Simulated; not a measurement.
# MoS2 (P6_3/mmc): how the settings move a single-point run, part 2 of 3

Question: which choices in the input matter for MoS2 (P6_3/mmc)?

Reference level DFT PBE, spin-orbit coupling, plane waves, PAW. The steps go on from the part before.

### 4 Changing settings: ecutwfc 600 eV, xc revpbe, hubbard.sites [{species: Mo, l: d, u_eff: 4.0}], hubbard.double_counting fll, lower_state_search left out

input.yaml reads:

```yaml
crystal:
  lattice:
    - [3.185639738797, 0.0, 0.0]
    - [-1.592819869398, 2.758844941103, 0.0]
    - [0.0, 0.0, 17.9964541474]
  atoms:
    - { symbol: Mo, position: [0.3333333333333, 0.6666666666667, 0.25], spin: 2.0, spin_axis: [0.0, 0.0, 1.0] }
    - { symbol: Mo, position: [0.6666666666667, 0.3333333333333, 0.75], spin: 2.0, spin_axis: [0.0, 0.0, 1.0] }
    - { symbol: S, position: [0.3333333333333, 0.6666666666667, 0.6631705994] }
    - { symbol: S, position: [0.6666666666667, 0.3333333333333, 0.1631705994] }
    - { symbol: S, position: [0.3333333333333, 0.6666666666667, 0.8368294006] }
    - { symbol: S, position: [0.6666666666667, 0.3333333333333, 0.3368294006] }
basis:
  ecutwfc: "600 eV"
  ecutrho_ratio: 4
kpoints:
  mp_grid: { grid: [8, 8, 2] }
hamiltonian:
  xc: revpbe
  hubbard: { sites: [{ species: Mo, l: d, u_eff: 4.0 }], double_counting: fll }
scf:
  occupations: { method: gaussian, width: 0.05 }
output:
  forces: true
  stress: true
magnetization:
  noncollinear: true
  spin_orbit: true
```

Command:

```
$ dft run input.yaml --threads 4 --pin off --max-ram 7168MiB --backend cpu --events-out ev --progress --plain --runs-dir out
```

Standard output:

```text
Warning: output.stress: scf.convergence.dr2_threshold = 1e-7 eV (the SCF's general default) is looser than the 6e-10 eV advised for a printed stress (1e-10 eV for each atom of the cell: 6). What an SCF threshold leaves in a stress goes as its square root, and in the free energy as the threshold itself, and one threshold admits the most on a small cell: of the crystals measured, under no hybrid functional and no lock of the moments, on runs that ended without the residual-converged pass, on stresses that held no estimate of that error, the worst erred by over 100 MPa in a component at 1e-7 eV an atom and by under 5 at 1e-10. Set scf.convergence.dr2_threshold to 6e-10 eV or tighter. The threshold is an SCF's pass mark: one that does not reach it within its budget of iterations ends unconverged, or closes short of it on a stop that the run arms, and scf.convergence.dr2_threshold's page says what that costs each kind of run
Warning: RAYON_NUM_THREADS=4 ignored (pool sized by the plan → 4); use --threads N
Mo: projections on atomic orbitals take those of the free atom [Ar 3d10] 4s2 4p6 4d5 5s1, of charge +0.00 (hamiltonian.pseudopotentials.projection_atoms); the dataset's partial waves leave at most 3.4e-8 of an orbital's norm unspanned inside its sphere
S: projections on atomic orbitals take those of the free atom [Ne] 3s2 3p4, of charge +0.00 (hamiltonian.pseudopotentials.projection_atoms); the dataset's partial waves leave at most 1.5e-11 of an orbital's norm unspanned inside its sphere
Engine: dft, aarch64-unknown-linux-gnu
Pseudopotentials: kind: paw_fr
Pseudopotential: Mo, paw_fr, valence charge 14, recommended cutoff 420 eV (normal), Mo.paw#standard-fr
Pseudopotential: S, paw_fr, valence charge 6, recommended cutoff 420 eV (normal), S.paw#standard-fr
Functional definition: revPBE
  parameter kappa = 1.245
  parameter beta = 0.06672455060314922
  exchange = pbe_x(kappa = kappa, mu = beta*pi^2/3)
  correlation = pbe_c(beta = beta)
Crystal: 6 atoms, lattice volume = 158.165 Å³
Basis set: ecut = 600 eV, 5279 PW (Γ), exchange–correlation on 54×54×288 points (8 copies of the dense FFT grid, shifted against one another)
Bands: 64, of which v1, the nominal top of the filled ones, is band 52 counted from 1 (51 counted from 0)
Symmetry: 12 space group operations + 12 with time reversal
Magnetic group: BNS 194.270 (UNI 1500), of the structure as read, at distance tolerance 5.4e-5 Å
k-points: 20 of 128 (time reversal used)
Projection manifold: j_resolved (fully-relativistic pseudo-atomic orbitals)
Non-local potential: Mo, projectors of the file, l = 0: 3, l = 1: 4, l = 2: 4, l = 3: 2
Non-local potential: S, projectors of the file, l = 0: 2, l = 1: 4, l = 2: 4
PAW form: soft (Blöchl's): semilocal exchange-correlation on the pseudo side does not see the compensation charge
PAW frozen core: Mo, regenerated for the run's functional, and the local potential with it (the file was generated under x = pbe(κ = 0.804, μ = 0.2195149727645171), c = pbe(β = 0.06672455060314922))
PAW frozen core: S, regenerated for the run's functional, and the local potential with it (the file was generated under x = pbe(κ = 0.804, μ = 0.2195149727645171), c = pbe(β = 0.06672455060314922))
PAW one-centre angular grid: Mo, 590 points (default); XC on 64 Gauss nodes
PAW one-centre angular grid: S, 110 points (default); XC on 64 Gauss nodes
Initial density: superposition of atomic densities (neutral atoms: chi_scale 0, normalization atom)
Starting moments: Σ|m| = 4 μB on 2 of 6 sites
Initial wavefunctions: pseudopotential atomic-orbital guess
Functional: x = revpbe(κ = 1.245, μ = 0.2195149727645171), c = pbe(β = 0.06672455060314922)
SCF iter   1: F=—  HF=-13538.765829 eV  |F-HF|=—  |Δ(HF+E_count)|=         —  Δρ=7.85e-2  dr2=1.23e1  dr2_m=2.23e0  ethr=3.10e-3  |M|=1.72e-1 ∫|m|=2.16e0 μB  |m|>n=0.0e0 m-floor=0.0e0 τ_xc=3.9e-15 mc-row=0.0e0  β_m=0.30  ⟨swp⟩=7.6  Hψ=6687  notcnv=0  defer=1
preconditioner: auto → none  [metal: Δε(μ)=0.015 eV  Ē_g=8.479 eV  σ=0.050 eV  W_gap=0.17  n_scr=12 (ndim 8)  ℏωp=17.7 eV  f_vac=0.295  D(μ)=3.24/eV (n_scr^D=10)  sad-step TF]
SCF iter   2: F=—  HF=-13537.459659 eV  |F-HF|=—  |Δ(HF+E_count)|=    1.31e0  Δρ=5.75e-2  dr2=2.90e0  dr2_m=1.20e0  ethr=3.10e-3  |M|=3.98e-3 ∫|m|=2.01e0 μB  |m|>n=0.0e0 m-floor=0.0e0 τ_xc=1.2e-3 mc-row=0.0e0  β_m=0.30  ⟨swp⟩=2.7  Hψ=2469  notcnv=0  defer=116
SCF iter   3: F=—  HF=-13537.249170 eV  |F-HF|=—  |Δ(HF+E_count)|=   2.10e-1  Δρ=4.12e-2  dr2=1.88e-1  dr2_m=6.14e-1  ethr=3.10e-3  |M|=1.76e-3 ∫|m|=1.88e0 μB  |m|>n=0.0e0 m-floor=0.0e0 τ_xc=1.6e-3 mc-row=0.0e0  β_m=0.30  ⟨swp⟩=3.2  Hψ=2686  notcnv=0  defer=120
SCF iter   4: F=—  HF=-13537.506262 eV  |F-HF|=—  |Δ(HF+E_count)|=   2.57e-1  Δρ=3.09e-2  dr2=5.43e-2  dr2_m=3.47e-1  ethr=3.61e-4  |M|=1.20e-3 ∫|m|=1.66e0 μB  |m|>n=0.0e0 m-floor=0.0e0 τ_xc=1.6e-3 mc-row=0.0e0  β_m=0.30  ⟨swp⟩=2.3  Hψ=1815  notcnv=0  defer=120
SCF iter   5: F=—  HF=-13537.676903 eV  |F-HF|=—  |Δ(HF+E_count)|=   1.71e-1  Δρ=2.42e-2  dr2=3.65e-2  dr2_m=2.11e-1  ethr=1.04e-4  |M|=1.24e-3 ∫|m|=1.44e0 μB  |m|>n=0.0e0 m-floor=0.0e0 τ_xc=1.4e-3 mc-row=0.0e0  β_m=0.30  ⟨swp⟩=2.9  Hψ=2557  notcnv=0  defer=128
SCF iter   6: F=—  HF=-13537.770609 eV  |F-HF|=—  |Δ(HF+E_count)|=   9.37e-2  Δρ=1.88e-2  dr2=5.91e-4  dr2_m=1.28e-1  ethr=7.01e-5  |M|=9.29e-4 ∫|m|=1.26e0 μB  |m|>n=0.0e0 m-floor=0.0e0 τ_xc=1.2e-3 mc-row=0.0e0  β_m=0.30  ⟨swp⟩=2.3  Hψ=1811  notcnv=0  defer=128
SCF iter   7: F=—  HF=-13537.835254 eV  |F-HF|=—  |Δ(HF+E_count)|=   6.46e-2  Δρ=1.50e-2  dr2=8.68e-5  dr2_m=8.19e-2  ethr=1.14e-6  |M|=8.26e-4 ∫|m|=1.10e0 μB  |m|>n=0.0e0 m-floor=0.0e0 τ_xc=9.8e-4 mc-row=0.0e0  β_m=0.30  ⟨swp⟩=3.0  Hψ=2865  notcnv=0  defer=128
Mixer restart at iter 7: flushing history
spin-set hold released at iteration 7 (site moments contracting): the magnetisation degrees of freedom join the quasi-Newton model from the next iteration; the mixer history was flushed
SCF iter   8: F=—  HF=-13537.878200 eV  |F-HF|=—  |Δ(HF+E_count)|=   4.29e-2  Δρ=1.22e-2  dr2=1.68e-4  dr2_m=5.37e-2  ethr=1.67e-7  |M|=6.90e-4 ∫|m|=9.61e-1 μB  |m|>n=0.0e0 m-floor=0.0e0 τ_xc=8.0e-4 mc-row=0.0e0  β_m=0.53  ⟨swp⟩=4.1  Hψ=3397  notcnv=0  defer=104
SCF iter   9: F=—  HF=-13537.970273 eV  |F-HF|=—  |Δ(HF+E_count)|=   9.21e-2  Δρ=4.05e-3  dr2=1.26e-2  dr2_m=5.96e-3  ethr=1.67e-7  |M|=2.45e-4 ∫|m|=4.20e-1 μB  |m|>n=0.0e0 m-floor=0.0e0 τ_xc=2.2e-4 mc-row=0.0e0  β_m=0.65  ⟨swp⟩=5.5  Hψ=4514  notcnv=0  defer=106
SCF iter  10: F=—  HF=-13537.983025 eV  |F-HF|=—  |Δ(HF+E_count)|=   1.28e-2  Δρ=2.30e-3  dr2=2.11e-2  dr2_m=1.93e-3  ethr=1.67e-7  |M|=1.01e-4 ∫|m|=2.45e-1 μB  |m|>n=0.0e0 m-floor=0.0e0 τ_xc=9.4e-5 mc-row=0.0e0  β_m=0.57  ⟨swp⟩=5.1  Hψ=4487  notcnv=0  defer=90
SCF iter  11: F=—  HF=-13537.984678 eV  |F-HF|=—  |Δ(HF+E_count)|=   1.65e-3  Δρ=1.25e-3  dr2=1.88e-3  dr2_m=5.64e-4  ethr=1.67e-7  |M|=7.00e-5 ∫|m|=1.41e-1 μB  |m|>n=0.0e0 m-floor=0.0e0 τ_xc=3.3e-5 mc-row=0.0e0  β_m=0.78  ⟨swp⟩=4.2  Hψ=3348  notcnv=0  defer=90
SCF iter  12: F=—  HF=-13537.986261 eV  |F-HF|=—  |Δ(HF+E_count)|=   1.58e-3  Δρ=4.32e-4  dr2=5.07e-4  dr2_m=6.77e-5  ethr=1.67e-7  |M|=3.30e-5 ∫|m|=5.70e-2 μB  |m|>n=0.0e0 m-floor=0.0e0 τ_xc=5.7e-6 mc-row=0.0e0  β_m=0.64  ⟨swp⟩=3.0  Hψ=2912  notcnv=0  defer=92
SCF iter  13: F=—  HF=-13537.986374 eV  |F-HF|=—  |Δ(HF+E_count)|=   1.13e-4  Δρ=1.54e-4  dr2=1.61e-5  dr2_m=8.60e-6  ethr=1.67e-7  |M|=1.43e-5 ∫|m|=2.28e-2 μB  |m|>n=0.0e0 m-floor=0.0e0 τ_xc=1.3e-6 mc-row=0.0e0  β_m=0.82  ⟨swp⟩=3.1  Hψ=2747  notcnv=0  defer=96
SCF iter  14: F=—  HF=-13537.986449 eV  |F-HF|=—  |Δ(HF+E_count)|=   7.56e-5  Δρ=6.65e-5  dr2=1.48e-6  dr2_m=1.60e-6  ethr=3.10e-8  |M|=3.97e-6 ∫|m|=8.34e-3 μB  |m|>n=0.0e0 m-floor=0.0e0 τ_xc=1.9e-7 mc-row=0.0e0  β_m=0.91  ⟨swp⟩=3.2  Hψ=2572  notcnv=0  defer=96
SCF iter  15: F=—  HF=-13537.986464 eV  |F-HF|=—  |Δ(HF+E_count)|=   1.46e-5  Δρ=2.81e-5  dr2=8.26e-7  dr2_m=2.87e-7  ethr=2.84e-9  |M|=6.55e-7 ∫|m|=2.84e-3 μB  |m|>n=0.0e0 m-floor=0.0e0 τ_xc=1.9e-8 mc-row=0.0e0  β_m=0.96  ⟨swp⟩=3.1  Hψ=2776  notcnv=0  defer=96
SCF iter  16: F=—  HF=-13537.986466 eV  |F-HF|=—  |Δ(HF+E_count)|=   2.33e-6  Δρ=8.45e-6  dr2=1.06e-7  dr2_m=1.13e-8  ethr=1.59e-9  |M|=1.67e-7 ∫|m|=3.96e-4 μB  |m|>n=0.0e0 m-floor=0.0e0 τ_xc=1.9e-9 mc-row=0.0e0  β_m=0.93  ⟨swp⟩=2.6  Hψ=2379  notcnv=0  defer=96
SCF iter  17: F=—  HF=-13537.986466 eV  |F-HF|=—  |Δ(HF+E_count)|=   4.89e-8  Δρ=1.18e-6  dr2=1.59e-9  dr2_m=4.14e-10  ethr=1.92e-10  |M|=2.67e-7 ∫|m|=7.24e-5 μB  |m|>n=0.0e0 m-floor=0.0e0 τ_xc=2.1e-10 mc-row=0.0e0  β_m=0.97  ⟨swp⟩=13.7  Hψ=6516  notcnv=0
SCF iter  18: F=-13537.986466 eV  HF=-13537.986466 eV  |F-HF|=3.64e-12  |Δ(HF+E_count)|=   2.30e-9  Δρ=2.95e-7  dr2=1.59e-10  dr2_m=2.72e-11  ethr=3.06e-12  |M|=1.43e-7 ∫|m|=1.20e-5 μB  |m|>n=0.0e0 m-floor=0.0e0 τ_xc=2.3e-12 mc-row=0.0e0  ⟨swp⟩=3.0  Hψ=3360  notcnv=0
WARN: the starting moments were not kept: the SCF closed with an absolute magnetisation of 1.2e-5 μB, where they sum to 4 μB in size (2 sites). That is at most 0.1 of that sum. Measured as dr2_m measures the in/out step, that magnetisation stands 8.0e-12 eV from none, at or under the dr2_threshold of 1.0e-7 eV: it is no larger than a step whose dr2_m would equal this threshold. The system may hold no moment; this SCF shows only that its start led to no more than that. To try another start: raise the starting moments (crystal.atoms[].spin, magnetization.per_species, magnetization.initial_magnetization, or on a non-collinear deck that types none of these the spinor_matrix: blocks that start its atoms; where the total moment is fixed, keep their sum and leave initial_magnetization as it is; typed ones take the place of any that the run laid by itself, positive ones on a crystal's lanthanoids without a Hubbard term where scf.initial_density.shell_occupations: [] is typed) or, if the notice of its spin-set hold's release reads "site moments contracting" or "site moments show no strong build", lengthen the hold (scf.mixing.spin_hold: { on: { confirm: 4 } }). Each may lead to a state that holds a moment. A second SCF, from the converged charge density, with the starting moments and any scf.initial_density.shell_occupations laid on it anew, would have followed, and was not run: the deck does not ask for one (magnetization.retry_lost_moments is false, the default). To let it run, set magnetization.retry_lost_moments: true and run the deck again, where that key's refused combinations let it; where memory then withholds it, that run's warning says so.
SCF 1 converged in 18 iterations: F = -13537.986466 eV  dr2 = 1.59e-10
SCF converged after 18 iterations
Magnetization: |M| = 0.0000 μB,  M = (-0.0000, +0.0000, -0.0000) μB
Absolute magnetization: 0.0000 μB (∫|m|, with the PAW one-centre terms)
  site 0: m = (+0.0000, +0.0000, -0.0000) μB, |m| = 0.0000 μB  (R = 1.00 Å)
  site 1: m = (-0.0000, -0.0000, -0.0000) μB, |m| = 0.0000 μB  (R = 1.00 Å)
  site 2: m = (-0.0000, +0.0000, -0.0000) μB, |m| = 0.0000 μB  (R = 1.00 Å)
  site 3: m = (-0.0000, +0.0000, -0.0000) μB, |m| = 0.0000 μB  (R = 1.00 Å)
  site 4: m = (+0.0000, -0.0000, -0.0000) μB, |m| = 0.0000 μB  (R = 1.00 Å)
  site 5: m = (+0.0000, -0.0000, -0.0000) μB, |m| = 0.0000 μB  (R = 1.00 Å)
Free energy (F): -13537.986466 eV
Harris-Foulkes:  -13537.986466 eV  (|F-HF|=3.64e-12)
Internal energy: -13537.986466 eV  (E = F + TS)
E sigma→0 (E₀):  -13537.986466 eV
Fermi energy:    5.778282 eV
--- Per-component energies (eV) ---
  E_band       = -579.532404
  E_kinetic    = 1309.642799
  E_local      = -8642.400049  (includes V_loc(G=0)·N_el)
  E_nonlocal   = 394.863673
  E_hartree    = 3736.063210
  E_xc         = -757.008518
  E_vxc        = -808.542958  (∫ρ·V_xc dr)
  E_hubbard    = 9.857053  (on-site DFT+U / exact-exchange correction)
  E_vhub       = -0.948621  (the Hubbard potential's part of the band-sum identity)
  E_paw        = -8823.758302  (= ΣΔE_a)
  E_vpaw       = -304.273646  (= ΣTr[D̂ρ^β])
  E_aug_tail   = 0.000000  (compensation charges beyond the density's cutoff)
  E_ewald      = -765.005116
  E_core_change = -0.241216  (= ΣΔE_core)
  E_smearing   = -0.000000  (= −TS)
  E_closure    = -0.000000  (closes the sum)
  Σ components = -13537.986466   (vs F -13537.986466, Δ=0.00e0)
--- Hubbard shell moments (per corrected site; Tr N, ν in electrons; μ in μ_B) ---
  shell 0: Tr N=5.1657  μ_S=(+0.0000, +0.0000, +0.0000)  μ_L=(+0.0000, -0.0000, -0.0000)  μ=(+0.0000, +0.0000, -0.0000)  ν=0.0350 along (-0.000, +0.000, +1.000)
  shell 1: Tr N=5.1657  μ_S=(+0.0000, +0.0000, +0.0000)  μ_L=(+0.0000, -0.0000, -0.0000)  μ=(+0.0000, +0.0000, -0.0000)  ν=0.0350 along (-0.000, +0.000, +1.000)
--- Forces (eV/Å), atoms counted from 1 ---
  atom   1  Mo    -0.00000000    -0.00000000     0.00000000
  atom   2  Mo     0.00000000     0.00000000     0.00000000
  atom   3  S     -0.00000000     0.00000000    -0.11499499
  atom   4  S      0.00000000    -0.00000000    -0.11499499
  atom   5  S     -0.00000000     0.00000000     0.11499499
  atom   6  S      0.00000000    -0.00000000     0.11499499
  max |Σ_I F_I| component: 9.25e-18 eV/Å
--- Stress (GPa, compression-positive) ---
        1.376374       0.000000       0.000000
       -0.000000       1.376374       0.000000
        0.000000       0.000000       0.729318
  P = ⅓ Tr σ = 1.1607 GPa (11.607 kbar)
Occupation matrices written to <dir>
```

Run time: 78 s. Hardware: 4 threads of Arm Neoverse V1, shared host; peak memory 2.1 GiB.

Total energies don't compare across a change of functional; the pressure goes from -0.1 to 1.2 GPa, the gap on the mesh goes from 1.78 to 1.67 eV and the largest force goes from 0.00 to 0.11 eV/Å. The cutoff, Hubbard U, double counting of the Hubbard term and search for lower states changed too.

### 5 Changing settings: preconditioner resta, lower_state_search left out

input.yaml reads:

```yaml
crystal:
  lattice:
    - [3.185639738797, 0.0, 0.0]
    - [-1.592819869398, 2.758844941103, 0.0]
    - [0.0, 0.0, 17.9964541474]
  atoms:
    - { symbol: Mo, position: [0.3333333333333, 0.6666666666667, 0.25], spin: 2.0, spin_axis: [0.0, 0.0, 1.0] }
    - { symbol: Mo, position: [0.6666666666667, 0.3333333333333, 0.75], spin: 2.0, spin_axis: [0.0, 0.0, 1.0] }
    - { symbol: S, position: [0.3333333333333, 0.6666666666667, 0.6631705994] }
    - { symbol: S, position: [0.6666666666667, 0.3333333333333, 0.1631705994] }
    - { symbol: S, position: [0.3333333333333, 0.6666666666667, 0.8368294006] }
    - { symbol: S, position: [0.6666666666667, 0.3333333333333, 0.3368294006] }
basis:
  ecutwfc: 420
  ecutrho_ratio: 4
kpoints:
  mp_grid: { grid: [8, 8, 2] }
hamiltonian:
  xc: pbe
scf:
  occupations: { method: gaussian, width: 0.05 }
  mixing: { preconditioner: resta }
output:
  forces: true
  stress: true
magnetization:
  noncollinear: true
  spin_orbit: true
```

Command:

```
$ dft run input.yaml --threads 4 --pin off --max-ram 7168MiB --backend cpu --events-out ev --progress --plain --runs-dir out
```

Standard output, cut to the lines that bear on the results:

```text
Warning: output.stress: scf.convergence.dr2_threshold = 1e-7 eV (the SCF's general default) is looser than the 6e-10 eV advised for a printed stress (1e-10 eV for each atom of the cell: 6). What an SCF threshold leaves in a stress goes as its square root, and in the free energy as the [...]
Warning: RAYON_NUM_THREADS=4 ignored (pool sized by the plan → 4); use --threads N
[...]
[... 4 set-up lines as earlier in the session ...]
[...]
Crystal: 6 atoms, lattice volume = 158.165 Å³
[...]
WARN: the starting moments were not kept: the SCF closed with an absolute magnetisation of 1.0e-5 μB, where they sum to 4 μB in size (2 sites). That is at most 0.1 of that sum. Measured as dr2_m measures the in/out step, that magnetisation stands 6.0e-12 eV from none, at or under the [...]
  site 4: m = (+0.0000, +0.0000, +0.0000) μB, |m| = 0.0000 μB  (R = 1.00 Å)
  site 5: m = (+0.0000, +0.0000, +0.0000) μB, |m| = 0.0000 μB  (R = 1.00 Å)
Free energy (F): -13527.990820 eV
[...]
E sigma→0 (E₀):  -13527.990820 eV
Fermi energy:    5.951881 eV
[...]
--- Forces (eV/Å), atoms counted from 1 ---
  atom   1  Mo    -0.00000000    -0.00000000     0.00000000
  atom   2  Mo     0.00000000     0.00000000     0.00000000
  atom   3  S     -0.00000000     0.00000000     0.00221245
  atom   4  S      0.00000000    -0.00000000     0.00221245
  atom   5  S     -0.00000000     0.00000000    -0.00221245
  atom   6  S      0.00000000    -0.00000000    -0.00221245
[...]
--- Stress (GPa, compression-positive) ---
       -0.060922      -0.000000       0.000000
       -0.000000      -0.060922       0.000000
        0.000000       0.000000      -0.041911
  P = ⅓ Tr σ = -0.0546 GPa (-0.546 kbar)
```

Wall time 32 s (4 threads of Arm Neoverse V1, shared host); peak memory 1.3 GiB.

The changed input (mixing and search for lower states) leaves the energy the same to the digits printed.

(Continued in part 3 of 3.)
